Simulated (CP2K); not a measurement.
# MoRu (P-6m2) in CP2K: reference runs, part 2 of 2

CP2K 2026.2. Earlier steps stand in the parts before.

### Step 3. Single point, PBEsol (atoms moved at random, drawn with an rms of 0.05 Å)

Input file moru_scf.inp:

```
&GLOBAL
  PROJECT moru_scf
  RUN_TYPE ENERGY_FORCE
  PRINT_LEVEL LOW
&END GLOBAL
&FORCE_EVAL
  METHOD QS
  STRESS_TENSOR ANALYTICAL
  &DFT
    BASIS_SET_FILE_NAME BASIS_MOLOPT_UZH
    POTENTIAL_FILE_NAME POTENTIAL_UZH
    &MGRID
      CUTOFF 450
      REL_CUTOFF 60
      NGRIDS 5
    &END MGRID
    &QS
      METHOD GPW
      EPS_DEFAULT 1.0E-10
    &END QS
    &KPOINTS
      SCHEME MONKHORST-PACK 11 11 6
      GAMMA_CENTERED T
      SYMMETRY T
      SYMMETRY_BACKEND SPGLIB
    &END KPOINTS
    &SCF
      SCF_GUESS ATOMIC
      EPS_SCF 1.0E-6
      MAX_SCF 100
      ADDED_MOS 16
      CHOLESKY OFF
      EPS_EIGVAL 1.0E-7
      &DIAGONALIZATION ON
        ALGORITHM STANDARD
      &END DIAGONALIZATION
      &MIXING ON
        METHOD BROYDEN_MIXING
        ALPHA 0.4
        BETA 1.5
        NBUFFER 8
      &END MIXING
      &SMEAR ON
        METHOD FERMI_DIRAC
        ELECTRONIC_TEMPERATURE 580.23
      &END SMEAR
    &END SCF
    &XC
      &XC_FUNCTIONAL
        &GGA_X_PBE_SOL
        &END GGA_X_PBE_SOL
        &GGA_C_PBE_SOL
        &END GGA_C_PBE_SOL
      &END XC_FUNCTIONAL
    &END XC
    &PRINT
      &KPOINTS ON
      &END KPOINTS
      &MULLIKEN ON
      &END MULLIKEN
      &MO ON
        ENERGIES T
        OCCUPATION_NUMBERS T
        &EACH
          QS_SCF 0
        &END EACH
        ADD_LAST NUMERIC
      &END MO
      &LOWDIN ON
      &END LOWDIN
      &HIRSHFELD ON
        SHAPE_FUNCTION DENSITY
      &END HIRSHFELD
    &END PRINT
  &END DFT
  &SUBSYS
    &CELL
      ABC 2.7774147960 2.7774147960 4.4637070000
      ALPHA_BETA_GAMMA 90.0000000000 90.0000000000 119.9999999998
      PERIODIC XYZ
    &END CELL
    &COORD
      SCALED
      Ru  0.3381550000 0.6589560000 0.5070890000
      Mo  0.6659950000 0.3421060000 -0.0060540000
    &END COORD
    &KIND Ru
      BASIS_SET TZVP-MOLOPT-PBE-GTH-q16
      POTENTIAL GTH-PBE-q16
    &END KIND
    &KIND Mo
      BASIS_SET TZVP-MOLOPT-PBE-GTH-q14
      POTENTIAL GTH-PBE-q14
    &END KIND
    &PRINT
      &ATOMIC_COORDINATES ON
      &END ATOMIC_COORDINATES
      &CELL ON
      &END CELL
    &END PRINT
  &END SUBSYS
  &PRINT
    &FORCES ON
    &END FORCES
    &STRESS_TENSOR ON
    &END STRESS_TENSOR
  &END PRINT
&END FORCE_EVAL
```

Potentials or basis: POTENTIAL_UZH Ru GTH-PBE-q16, Mo GTH-PBE-q14; TZVP-MOLOPT-PBE-GTH basis.

Run with:

```sh
> OMP_NUM_THREADS=1 cp2k.psmp -i moru_scf.inp -o moru_scf.out
```

moru_scf.out:

```text

 CP2K| version string:                                       CP2K version 2026.2
 CP2K| Input file name                                              moru_scf.inp

 GLOBAL| Force Environment number                                              1
 GLOBAL| Basis set file name                                    BASIS_MOLOPT_UZH
 GLOBAL| Potential file name                                       POTENTIAL_UZH
 GLOBAL| MM Potential file name                                     MM_POTENTIAL
 GLOBAL| Coordinate file name                                      __STD_INPUT__
 GLOBAL| Method name                                                        CP2K
 GLOBAL| Project name                                                   moru_scf
 GLOBAL| Run type                                                   ENERGY_FORCE
 GLOBAL| FFT library                                                       FFTW3
 GLOBAL| Diagonalization library                                       ScaLAPACK
 GLOBAL| Cholesky decomposition library                                ScaLAPACK
 GLOBAL| DGEMM library                                                      BLAS
 GLOBAL| Direct generalized diagonalization requested                          F
 GLOBAL| Matrix multiplication library                                 ScaLAPACK
 GLOBAL| Global print level                                                  LOW
 GLOBAL| Total number of message passing processes                             1
 GLOBAL| Number of threads for this process                                    1
 GLOBAL| CPU model name                                 Intel(R) Xeon(R) 6975P-C

 CELL| Volume [angstrom^3]:                                            29.820011
 CELL| Vector a [angstrom]:       2.777     0.000     0.000   |a| =     2.777415
 CELL| Vector b [angstrom]:      -1.389     2.405     0.000   |b| =     2.777415
[... 698 lines left out ...]

 !-----------------------------------------------------------------------------!

 !-----------------------------------------------------------------------------!
                           Hirshfeld Charges

  #Atom  Element  Kind  Ref Charge     Population                    Net charge
      1       Ru     1      16.000         16.019                        -0.019
      2       Mo     2      14.000         13.981                         0.019

  Total Charge                                                            0.000
 !-----------------------------------------------------------------------------!

 LOWDIN POPULATION ANALYSIS

 #  Atom  Element  Kind  Atomic population                           Net charge
       1     Ru       1         16.189902                             -0.189902
       2     Mo       2         13.810098                              0.189902
 # Total charge                             30.000000                 -0.000000

 ENERGY| Total FORCE_EVAL ( QS ) energy [hartree]           -161.839293132702949

 FORCES| Atomic forces [hartree/bohr]
 FORCES|   Atom     x               y               z               |f|
 FORCES|      1 -1.74217585E-03  1.98197423E-03 -3.59427789E-03   4.45894967E-03
 FORCES|      2  1.73846401E-03 -1.97930983E-03  3.58974602E-03   4.45266224E-03
 FORCES| Sum    -3.71184247E-06  2.66439849E-06 -4.53187549E-06
 FORCES| Total atomic force                                       6.43542456E-06

 STRESS| Analytical stress tensor [bar]
 STRESS|                        x                   y                   z
 STRESS|      x       -6.84463964443E+04  -5.11847076630E+03   3.34299498855E+03
 STRESS|      y       -5.11847076630E+03  -8.06086410670E+04  -3.56172414262E+03
 STRESS|      z        3.34299498855E+03  -3.56172414262E+03  -9.52989595179E+04
 STRESS| 1/3 Trace                                            -8.14513323431E+04
 STRESS| Determinant                                          -5.21411959589E+14

 STRESS| Eigenvectors and eigenvalues of the analytical stress tensor [bar]
 STRESS|                        1                   2                   3
 STRESS| Eigenvalues  -9.62896052122E+04  -8.21394219068E+04  -6.59249699102E+04
 STRESS|      x          -0.081420821097      0.378272616854      0.922106543318
 STRESS|      y           0.195412061454      0.913280509637     -0.357397309665
 STRESS|      z           0.977335549405     -0.151091158099      0.148279080837
```

What came out:

```yaml
Free_energy: -4403.8711 eV
Pressure: -8.1 GPa
Largest_force: 0.229 eV/Å
Band_gap_on_the_k_mesh: none (metal or under the smearing width)
Mulliken_charges: Ru -0.02; Mo +0.02 e
Hirshfeld_charges: Ru -0.02; Mo +0.02 e
```

Forces on the atoms (eV/Å):
```
Ru  -0.090  0.102 -0.185
Mo   0.089 -0.102  0.185
```

Levels at points of the mesh, in eV from the Fermi level:
```
           k point  band 12  band 13  band 14  band 15  band 16  band 17  band 18  band 19
(0.00, 0.00, 0.00)    -1.80    -1.39    -0.54    -0.45    -0.18    -0.09     1.67     2.83
(0.00, 0.00, 0.50)    -2.02    -1.98    -1.36    -1.31    -1.22     1.27     1.40     2.75
```

Caveat: Mulliken charges move with the basis; the potentials were made for another functional, which shifts forces and pressure; the basis of atomic orbitals isn't converged, which shifts pressures, moduli and gaps.
